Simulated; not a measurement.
**Zr2 (triplet): wB97M-V, B2PLYP, RPA-PBE over vertical spin and charge gaps, def2-SVP**

Aim: run Zr2 (triplet) with these functionals over vertical spin and charge gaps, and hold them against the top wave-function level at the same points.

Method: def2-SVP, all electrons in the functionals, frozen cores in the correlation of double hybrids and RPA; program: unnamed code, Gaussian basis.

The runs, in order: wB97M-V, B2PLYP, RPA-PBE, at charge 0, triplet; charge 0, singlet; charge 0, quintet; charge 1, doublet; charge 1, quartet.

15 further runs of the same task are left out: 4 that didn't finish, 11 set aside as unsound or not needed. Runs told in other sessions of the task aren't counted.

### Step 1. What is computed

The geometry is a PBE0/def2-TZVP stationary point (not a proven minimum). No spin-orbit coupling is included. Elements past krypton take def2 core potentials.

2 atoms, charge 0, spin multiplicity 3.

Atoms are counted from 1 here; the program's logs count them from 0.

Bond lengths: Zr1–Zr2 2.228 Å.

No dispersion term is added; wB97M-V holds VV10 nonlocal correlation.

The geometry shown and the zero of energy belong to the point charge 0, triplet. The yardstick, UCCSD(T), and other wave-function levels (R restricted, U unrestricted, valence and pair active spaces) come from earlier runs.

### Step 2. wB97M-V, charge 0, triplet

Input file in.yaml:

```yaml
crystal:
  periodic: [false, false, false]
  atoms:
    - {symbol: Zr, position_ang: [0.000000, 0.000000, 0.000000]}
    - {symbol: Zr, position_ang: [0.000000, 0.000000, 2.228000]}
basis:
  gaussian: {orbitals: def2-SVP}
magnetization: {spin_polarized: true, initial_magnetization: 2}
hamiltonian: {xc: {name: wB97M-V}}
output: {forces: true, orbitals: {seedname: orbitals}}
```

Launch:

```bash
dft run in.yaml --threads 1 --pin off --events-out ev --progress --plain --max-ram 2393MiB
```

Standard output, shortened:

```text
Functional definition: wB97M-V
  name "wB97M-V"
  cite "Mardirossian & Head-Gordon, J. Chem. Phys. 144, 214110 (2016) doi:10.1063/1.4952647"
  cite "Becke, J. Chem. Phys. 107, 8554 (1997) doi:10.1063/1.475007"
  cite "Vydrov & Van Voorhis, J. Chem. Phys. 133, 244103 (2010) doi:10.1063/1.3521275"
  # Of w^i u^j: cxij and so on, Table III.
[...]
  gx(w, u) = 1 - cx + cx01*u + cx10*w
  gss(w, u) = css00 + css04*u^4 + css10*w + css20*w^2 + css43*w^4*u^3
  gos(w, u) = cos00 + cos10*w + (cos20 + cos21*u)*w^2 + (cos60 + cos61*u)*w^6
[...]
      + integral(e_c_pw_mod_opposite_spin*gos(b97_w_opposite, b97_u_opposite)) + vv10(b, c)
660 factors; integrals over basis functions are off by at most 9.0e-4 eV
176 factors; integrals over basis functions are off by at most 4.6e-5 eV
[...]
mean field -2548.98263897 eV, -93.6733842197 hartree, gradient 5.7e-6 eV, S^2 2.025674; 8 other end points of the search recorded, 0 dependent functions left out
[...]
reference -2548.98266974 eV, -93.6733853506 hartree; 13, 11 occupied and 49, 51 virtual orbitals, 660 factors
Total energy: -2548.98266974 eV, -93.6733853506 hartree
Atom 0 at     0.000000     0.000000     0.000000 Å, force     0.000000     0.000000    -0.339804 eV/Å
Atom 1 at     0.000000     0.000000     2.228000 Å, force    -0.000000     0.000000     0.339804 eV/Å
Dipole moment:    -0.000000     0.000000     0.000002 e Å
```

It took 92 s on 1 thread of Intel Xeon Platinum 8259CL at 2.50GHz, shared host; peak memory 0.42 GiB.

From the report: ⟨S²⟩ of the determinant 2.026 (pure triplet: 2.00).

### Step 3. wB97M-V, charge 0, singlet

in.yaml: that of step 2 with these lines changed.

```diff
@@ -7,3 +7,3 @@
   gaussian: {orbitals: def2-SVP}
-magnetization: {spin_polarized: true, initial_magnetization: 2}
+magnetization: {spin_polarized: true, initial_magnetization: 0}
 hamiltonian: {xc: {name: wB97M-V}}
```

The command is unchanged.

Standard output, shortened:

```text
Functional definition: wB97M-V
  name "wB97M-V"
  cite "Mardirossian & Head-Gordon, J. Chem. Phys. 144, 214110 (2016) doi:10.1063/1.4952647"
  cite "Becke, J. Chem. Phys. 107, 8554 (1997) doi:10.1063/1.475007"
  cite "Vydrov & Van Voorhis, J. Chem. Phys. 133, 244103 (2010) doi:10.1063/1.3521275"
  # Of w^i u^j: cxij and so on, Table III.
[...]
  gx(w, u) = 1 - cx + cx01*u + cx10*w
  gss(w, u) = css00 + css04*u^4 + css10*w + css20*w^2 + css43*w^4*u^3
  gos(w, u) = cos00 + cos10*w + (cos20 + cos21*u)*w^2 + (cos60 + cos61*u)*w^6
[...]
      + integral(e_c_pw_mod_opposite_spin*gos(b97_w_opposite, b97_u_opposite)) + vv10(b, c)
660 factors; integrals over basis functions are off by at most 9.0e-4 eV
176 factors; integrals over basis functions are off by at most 4.6e-5 eV
[...]
mean field -2548.96281884 eV, -93.6726558434 hartree, gradient 2.7e-7 eV, S^2 0.764074; 17 other end points of the search recorded, 0 dependent functions left out
[...]
reference -2548.96284872 eV, -93.6726569415 hartree; 12, 12 occupied and 50, 50 virtual orbitals, 660 factors
Total energy: -2548.96284872 eV, -93.6726569415 hartree
Atom 0 at     0.000000     0.000000     0.000000 Å, force    -0.000000     0.000000    -0.356684 eV/Å
Atom 1 at     0.000000     0.000000     2.228000 Å, force    -0.000000     0.000000     0.356684 eV/Å
Dipole moment:    -0.000000     0.000000    -0.000000 e Å
```

Wall time 2.7 min (1 thread of Intel Xeon Platinum 8259CL at 2.50GHz, shared host); peak memory 0.42 GiB.

From the report: ⟨S²⟩ of the determinant 0.764 (pure singlet: 0.00). The determinant of wB97M-V (⟨S²⟩ 0.76) is far from a pure spin state, so its energy mixes those of several spin states; that is harmless only where they are near-degenerate.

From charge 0, triplet: +0.5 kcal/mol.

### Step 4. wB97M-V, charge 0, quintet

in.yaml: that of step 3 with these lines changed.

```diff
@@ -7,3 +7,3 @@
   gaussian: {orbitals: def2-SVP}
-magnetization: {spin_polarized: true, initial_magnetization: 0}
+magnetization: {spin_polarized: true, initial_magnetization: 4}
 hamiltonian: {xc: {name: wB97M-V}}
```

The command is unchanged.

Standard output, shortened:

```text
Functional definition: wB97M-V
  name "wB97M-V"
  cite "Mardirossian & Head-Gordon, J. Chem. Phys. 144, 214110 (2016) doi:10.1063/1.4952647"
  cite "Becke, J. Chem. Phys. 107, 8554 (1997) doi:10.1063/1.475007"
  cite "Vydrov & Van Voorhis, J. Chem. Phys. 133, 244103 (2010) doi:10.1063/1.3521275"
  # Of w^i u^j: cxij and so on, Table III.
[...]
  gx(w, u) = 1 - cx + cx01*u + cx10*w
  gss(w, u) = css00 + css04*u^4 + css10*w + css20*w^2 + css43*w^4*u^3
  gos(w, u) = cos00 + cos10*w + (cos20 + cos21*u)*w^2 + (cos60 + cos61*u)*w^6
[...]
      + integral(e_c_pw_mod_opposite_spin*gos(b97_w_opposite, b97_u_opposite)) + vv10(b, c)
660 factors; integrals over basis functions are off by at most 9.0e-4 eV
176 factors; integrals over basis functions are off by at most 4.6e-5 eV
[...]
mean field -2548.30416847 eV, -93.6484508888 hartree, gradient 5.6e-9 eV, S^2 6.009667; 8 other end points of the search recorded, 0 dependent functions left out
[...]
reference -2548.30420133 eV, -93.6484520964 hartree; 14, 10 occupied and 48, 52 virtual orbitals, 660 factors
Total energy: -2548.30420133 eV, -93.6484520964 hartree
Atom 0 at     0.000000     0.000000     0.000000 Å, force    -0.000000    -0.000000    -1.431265 eV/Å
Atom 1 at     0.000000     0.000000     2.228000 Å, force     0.000000     0.000000     1.431265 eV/Å
Dipole moment:    -0.000000     0.000000     0.018193 e Å
```

Wall time 2.6 min (1 thread of Intel Xeon Platinum 8259CL at 2.50GHz, shared host); peak memory 0.43 GiB.

From the report: ⟨S²⟩ of the determinant 6.010 (pure quintet: 6.00).

From charge 0, triplet: +15.6 kcal/mol.

### Step 5. wB97M-V, charge 1, doublet

in.yaml: that of step 4 with these lines changed.

```diff
@@ -7,3 +7,4 @@
   gaussian: {orbitals: def2-SVP}
-magnetization: {spin_polarized: true, initial_magnetization: 4}
+total_charge: 1
+magnetization: {spin_polarized: true, initial_magnetization: 1}
 hamiltonian: {xc: {name: wB97M-V}}
```

Launched as before.

Standard output, shortened:

```text
Functional definition: wB97M-V
  name "wB97M-V"
  cite "Mardirossian & Head-Gordon, J. Chem. Phys. 144, 214110 (2016) doi:10.1063/1.4952647"
  cite "Becke, J. Chem. Phys. 107, 8554 (1997) doi:10.1063/1.475007"
  cite "Vydrov & Van Voorhis, J. Chem. Phys. 133, 244103 (2010) doi:10.1063/1.3521275"
  # Of w^i u^j: cxij and so on, Table III.
[...]
  gx(w, u) = 1 - cx + cx01*u + cx10*w
  gss(w, u) = css00 + css04*u^4 + css10*w + css20*w^2 + css43*w^4*u^3
  gos(w, u) = cos00 + cos10*w + (cos20 + cos21*u)*w^2 + (cos60 + cos61*u)*w^6
[...]
      + integral(e_c_pw_mod_opposite_spin*gos(b97_w_opposite, b97_u_opposite)) + vv10(b, c)
660 factors; integrals over basis functions are off by at most 9.0e-4 eV
176 factors; integrals over basis functions are off by at most 4.6e-5 eV
[...]
mean field -2543.87967134 eV, -93.4858536184 hartree, gradient 3.2e-6 eV, S^2 0.751174; 2 other end points of the search recorded, 0 dependent functions left out
[...]
reference -2543.87971778 eV, -93.4858553249 hartree; 12, 11 occupied and 50, 51 virtual orbitals, 660 factors
Total energy: -2543.87971778 eV, -93.4858553249 hartree
Atom 0 at     0.000000     0.000000     0.000000 Å, force    -0.000000    -0.000000    -0.355355 eV/Å
Atom 1 at     0.000000     0.000000     2.228000 Å, force    -0.000000     0.000000     0.355355 eV/Å
Dipole moment:    -0.000000     0.000000    -0.000000 e Å
```

Wall time 45 s (1 thread of Intel Xeon Platinum 8259CL at 2.50GHz, shared host); peak memory 0.4 GiB.

From the report: ⟨S²⟩ of the determinant 0.751 (pure doublet: 0.75).

From charge 0, triplet: +117.7 kcal/mol.

### Step 6. wB97M-V, charge 1, quartet

in.yaml: that of step 5 with these lines changed.

```diff
@@ -8,3 +8,3 @@
 total_charge: 1
-magnetization: {spin_polarized: true, initial_magnetization: 1}
+magnetization: {spin_polarized: true, initial_magnetization: 3}
 hamiltonian: {xc: {name: wB97M-V}}
```

Launched as before.

Standard output, shortened:

```text
Functional definition: wB97M-V
  name "wB97M-V"
  cite "Mardirossian & Head-Gordon, J. Chem. Phys. 144, 214110 (2016) doi:10.1063/1.4952647"
  cite "Becke, J. Chem. Phys. 107, 8554 (1997) doi:10.1063/1.475007"
  cite "Vydrov & Van Voorhis, J. Chem. Phys. 133, 244103 (2010) doi:10.1063/1.3521275"
  # Of w^i u^j: cxij and so on, Table III.
[...]
  gx(w, u) = 1 - cx + cx01*u + cx10*w
  gss(w, u) = css00 + css04*u^4 + css10*w + css20*w^2 + css43*w^4*u^3
  gos(w, u) = cos00 + cos10*w + (cos20 + cos21*u)*w^2 + (cos60 + cos61*u)*w^6
[...]
      + integral(e_c_pw_mod_opposite_spin*gos(b97_w_opposite, b97_u_opposite)) + vv10(b, c)
660 factors; integrals over basis functions are off by at most 9.0e-4 eV
176 factors; integrals over basis functions are off by at most 4.6e-5 eV
[...]
mean field -2543.02945793 eV, -93.4546088516 hartree, gradient 6.8e-8 eV, S^2 3.754440; 10 other end points of the search recorded, 0 dependent functions left out
[...]
reference -2543.02950542 eV, -93.4546105967 hartree; 13, 10 occupied and 49, 52 virtual orbitals, 660 factors
Total energy: -2543.02950542 eV, -93.4546105967 hartree
Atom 0 at     0.000000     0.000000     0.000000 Å, force    -0.000000     0.000000    -1.040440 eV/Å
Atom 1 at     0.000000     0.000000     2.228000 Å, force     0.000000    -0.000000     1.040440 eV/Å
Dipole moment:     0.025231     0.019898    -0.009065 e Å
```

Wall time 3.1 min (1 thread of Intel Xeon Platinum 8259CL at 2.50GHz, shared host); peak memory 0.43 GiB.

From the report: ⟨S²⟩ of the determinant 3.754 (pure quartet: 3.75).

From charge 0, triplet: +137.3 kcal/mol.

### Step 7. B2PLYP, charge 0, triplet

Input file in.yaml:

```yaml
crystal:
  periodic: [false, false, false]
  atoms:
    - {symbol: Zr, position_ang: [0.000000, 0.000000, 0.000000]}
    - {symbol: Zr, position_ang: [0.000000, 0.000000, 2.228000]}
basis:
  gaussian: {orbitals: def2-SVP}
magnetization: {spin_polarized: true, initial_magnetization: 2}
hamiltonian: {xc: {name: B2PLYP}}
correlation: {electrons: outside_noble_gas}
```

The command is unchanged.

Standard output, shortened:

```text
Functional definition: B2PLYP
  name "B2PLYP"
  cite "Grimme, J. Chem. Phys. 124, 034108 (2006) doi:10.1063/1.2148954"
  cite "Becke, Phys. Rev. A 38, 3098 (1988) doi:10.1103/PhysRevA.38.3098"
  cite "Lee, Yang & Parr, Phys. Rev. B 37, 785 (1988) doi:10.1103/PhysRevB.37.785"
[...]
660 factors; integrals over basis functions are off by at most 9.0e-4 eV
[...]
mean field -2543.18978351 eV, -93.4605007082 hartree, gradient 9.4e-7 eV, S^2 2.043830; 13 other end points of the search recorded, 0 dependent functions left out
8 core orbitals not correlated: weight in the atoms' cores, before any rotation towards them, 0.996 or more for the frozen orbitals, at most 0.002 for the correlated occupied ones
reference -2543.18988526 eV, -93.4605044474 hartree; 5, 3 occupied and 49, 51 virtual orbitals, 660 factors
second order -8.90912502 eV of doubles, -0.00000000 eV of singles
Total energy: -2545.59534902 eV, -93.5489036099 hartree
```

Run time: 45 s. Hardware: 1 thread of Intel Xeon Platinum 8259CL at 2.50GHz, shared host.

From the report: ⟨S²⟩ of the determinant 2.044 (pure triplet: 2.00).

### Step 8. B2PLYP, charge 0, singlet

in.yaml: that of step 7 with these lines changed.

```diff
@@ -7,3 +7,3 @@
   gaussian: {orbitals: def2-SVP}
-magnetization: {spin_polarized: true, initial_magnetization: 2}
+magnetization: {spin_polarized: true, initial_magnetization: 0}
 hamiltonian: {xc: {name: B2PLYP}}
```

The command is unchanged.

Standard output, shortened:

```text
Functional definition: B2PLYP
  name "B2PLYP"
  cite "Grimme, J. Chem. Phys. 124, 034108 (2006) doi:10.1063/1.2148954"
  cite "Becke, Phys. Rev. A 38, 3098 (1988) doi:10.1103/PhysRevA.38.3098"
  cite "Lee, Yang & Parr, Phys. Rev. B 37, 785 (1988) doi:10.1103/PhysRevB.37.785"
[...]
660 factors; integrals over basis functions are off by at most 9.0e-4 eV
[...]
mean field -2543.05924454 eV, -93.4557034894 hartree, gradient 7.8e-8 eV, S^2 0.921058; 20 other end points of the search recorded, 0 dependent functions left out
8 core orbitals not correlated: weight in the atoms' cores, before any rotation towards them, 0.997 or more for the frozen orbitals, at most 0.001 for the correlated occupied ones
reference -2543.05934537 eV, -93.4557071947 hartree; 4, 4 occupied and 50, 50 virtual orbitals, 660 factors
second order -9.07624070 eV of doubles, -0.00000000 eV of singles
Total energy: -2545.50993036 eV, -93.5457645320 hartree
```

It took 87 s on 1 thread of Intel Xeon Platinum 8259CL at 2.50GHz, shared host.

From the report: ⟨S²⟩ of the determinant 0.921 (pure singlet: 0.00). The determinant of B2PLYP (⟨S²⟩ 0.92) is far from a pure spin state, so its energy mixes those of several spin states; that is harmless only where they are near-degenerate.

From charge 0, triplet: +2.0 kcal/mol.

(Continued in part 2 of 2.)
